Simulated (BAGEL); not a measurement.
# HF/3-21G (density fitting with cc-pvqz-jkfit) run of CHBrF2 (bromodifluoromethane)

What is the energy change on altering one bond length of CHBrF2 (bromodifluoromethane) at HF/3-21G (density fitting with cc-pvqz-jkfit)? 

The results are computed with BAGEL 1.2.2.

18 further runs of the same task are left out: 6 that didn't finish, 12 set aside as unsound or not needed.

**Measured values to compare with.**

NIST CCCBDB quotes, for the gas: dipole moment 1.5 D.

The results are compared with them further down.

## (1) Starting point

CHBrF2 has 5 atoms, charge 0, and is taken as a singlet. SMILES: `FC(F)Br`. The coordinates come from a PBE0-D4/def2-TZVP relaxation.

Bond lengths: F1–C2 1.332 Å, C2–F3 1.332 Å, C2–Br4 1.938 Å, C2–H5 1.090 Å. Angles: F1–C2–F3 108.5°, F1–C2–Br4 109.7°, F3–C2–Br4 109.7°, F1–C2–H5 110.3°, F3–C2–H5 110.3°, Br4–C2–H5 108.2°.

## (2) A single-point energy at HF/3-21G (density fitting with cc-pvqz-jkfit)

Contents of job.json:

```json
{ "bagel" : [

{
  "title" : "molecule",
  "basis" : "3-21g",
  "df_basis" : "cc-pvqz-jkfit",
  "angstrom" : true,
  "geometry" : [
    { "atom" : "F", "xyz" : [       0.174340,      -0.623850,       1.201130 ] },
    { "atom" : "C", "xyz" : [       0.141760,       0.019230,       0.034970 ] },
    { "atom" : "F", "xyz" : [       0.707870,      -0.753840,      -0.890480 ] },
    { "atom" : "Br", "xyz" : [      -1.695370,       0.389750,      -0.456680 ] },
    { "atom" : "H", "xyz" : [       0.671400,       0.968700,       0.111060 ] }
  ]
},

{ "title" : "hf" },

{ "title" : "print", "file" : "orbitals.molden", "orbitals" : true }

]}
```

On the command line:

```sh
BAGEL_NUM_THREADS=1 BAGEL job.json > job.out
```

Log:

```text
* using 1 threads per process

  ===============================================================
  ===============================================================

  *** Geometry ***

  { "atom" : "F", "xyz" : [      0.329455,     -1.178906,      2.269807 ] },
  { "atom" : "C", "xyz" : [      0.267888,      0.036339,      0.066084 ] },
  { "atom" : "F", "xyz" : [      1.337680,     -1.424551,     -1.682763 ] },
  { "atom" : "Br", "xyz" : [     -3.203785,      0.736521,     -0.863000 ] },
  { "atom" : "H", "xyz" : [      1.268762,      1.830578,      0.209873 ] },

  Number of auxiliary basis functions:      587

  Since a DF basis is specified, we compute 2- and 3-index integrals:
    o Being stored without compression. Storage requirement is 0.012 GB

  Number of basis functions:       51
  Number of electrons      :       60

    * METHOD: MOLECULE                             0.29

  *** RHF ***

  === Nuclear Repulsion ===
   258.8056377588

      * DIIS with orbital gradients will be used.

  === RHF iteration (3-21g) ===
      0      -2795.90810914          0.02695807           0.07
      1      -2796.01875203          0.01653274           0.06
      2      -2796.06453591          0.00132858           0.07
      3      -2796.06546852          0.00025752           0.07
      4      -2796.06551140          0.00010157           0.07
      5      -2796.06551640          0.00001993           0.07
      6      -2796.06551668          0.00000389           0.07
      7      -2796.06551669          0.00000098           0.07
      8      -2796.06551669          0.00000030           0.07
      9      -2796.06551669          0.00000011           0.07
     10      -2796.06551669          0.00000004           0.06
     11      -2796.06551669          0.00000001           0.07
     12      -2796.06551669          0.00000000           0.07
    * SCF iteration converged.

    * Permanent dipole moment:
           (   -0.226611,    -0.708645,    -0.013783) a.u.

    * METHOD: HF                                   1.01

    * METHOD: PRINT                                0.01

  ===============================================================
```

It took 1.4 s on 1 thread of Arm Neoverse V1, shared host.

## (3) The distorted shape at the same level

Contents of input.json:

```json
{ "bagel": [

{
  "title": "molecule",
  "basis": "3-21g",
  "df_basis": "cc-pvqz-jkfit",
  "angstrom": true,
  "geometry": [
    { "atom": "F", "xyz": [      -0.108716,      -0.237314,       1.663856 ] },
    { "atom": "C", "xyz": [      -0.141296,       0.405766,       0.497696 ] },
    { "atom": "F", "xyz": [       0.707870,      -0.753840,      -0.890480 ] },
    { "atom": "Br", "xyz": [      -1.978426,       0.776286,       0.006046 ] },
    { "atom": "H", "xyz": [       0.388344,       1.355236,       0.573786 ] }
  ]
},

{
  "title": "hf"
},

{
  "title": "print",
  "file": "orbitals.molden",
  "orbitals": true
}

]}
```

On the command line:

```sh
BAGEL_NUM_THREADS=1 BAGEL input.json > input.out
```

Log:

```text
* using 1 threads per process

  ===============================================================
  ===============================================================

  *** Geometry ***

  { "atom" : "F", "xyz" : [     -0.205443,     -0.448458,      3.144232 ] },
  { "atom" : "C", "xyz" : [     -0.267011,      0.766787,      0.940509 ] },
  { "atom" : "F", "xyz" : [      1.337680,     -1.424551,     -1.682763 ] },
  { "atom" : "Br", "xyz" : [     -3.738683,      1.466968,      0.011425 ] },
  { "atom" : "H", "xyz" : [      0.733864,      2.561025,      1.084298 ] },

  Number of auxiliary basis functions:      587

  Since a DF basis is specified, we compute 2- and 3-index integrals:
    o Being stored without compression. Storage requirement is 0.012 GB

  Number of basis functions:       51
  Number of electrons      :       60

    * METHOD: MOLECULE                             0.28

  *** RHF ***

  === Nuclear Repulsion ===
   236.9497885703

      * DIIS with orbital gradients will be used.

  === RHF iteration (3-21g) ===
      0      -2795.63849464          0.03328815           0.07
      1      -2795.70985354          0.03398234           0.06
      2      -2795.93543470          0.00293051           0.06
      3      -2795.93920423          0.00163088           0.06
      4      -2795.94014822          0.00039437           0.06
      5      -2795.94027569          0.00009051           0.06
      6      -2795.94028235          0.00002902           0.06
      7      -2795.94028309          0.00000884           0.06
      8      -2795.94028317          0.00000454           0.06
      9      -2795.94028319          0.00000246           0.06
     10      -2795.94028320          0.00000140           0.06
     11      -2795.94028320          0.00000062           0.06
     12      -2795.94028320          0.00000022           0.06
     13      -2795.94028320          0.00000008           0.06
     14      -2795.94028320          0.00000003           0.06
     15      -2795.94028320          0.00000001           0.06
     16      -2795.94028320          0.00000001           0.06
    * SCF iteration converged.

    * Permanent dipole moment:
           (    0.392141,    -1.226070,    -0.532598) a.u.

    * METHOD: HF                                   1.22

    * METHOD: PRINT                                0.01

  ===============================================================
```

Run time: 1.6 s. Hardware: 1 thread of Arm Neoverse V1, shared host.

## (4) Outcome

Level: HF/3-21G (density fitting with cc-pvqz-jkfit).

```
                                                         quantity           value
                                        first shape: total energy  -2796.06552 Eh
                                       first shape: dipole moment          1.89 D
                                         first shape: HOMO energy       -11.76 eV
                                         first shape: LUMO energy         3.91 eV
                                       first shape: HOMO–LUMO gap        15.67 eV
                                    distorted shape: total energy  -2795.94028 Eh
                                   distorted shape: dipole moment          3.54 D
                                     distorted shape: HOMO energy       -11.97 eV
                                     distorted shape: LUMO energy         1.25 eV
                                   distorted shape: HOMO–LUMO gap        13.22 eV
energy change with the C2–F3 bond stretched from 1.332 to 1.998 Å        3.408 eV
```

**Reading.** With the C2–F3 bond stretched from 1.332 to 1.998 Å the energy rises by 3.41 eV (79 kcal/mol). The first shape isn't relaxed at this level, so the change isn't measured from a minimum. Experiment gives 1.50 D for the dipole moment (NIST CCCBDB), so the computed value is 0.39 D (26 %) too high.
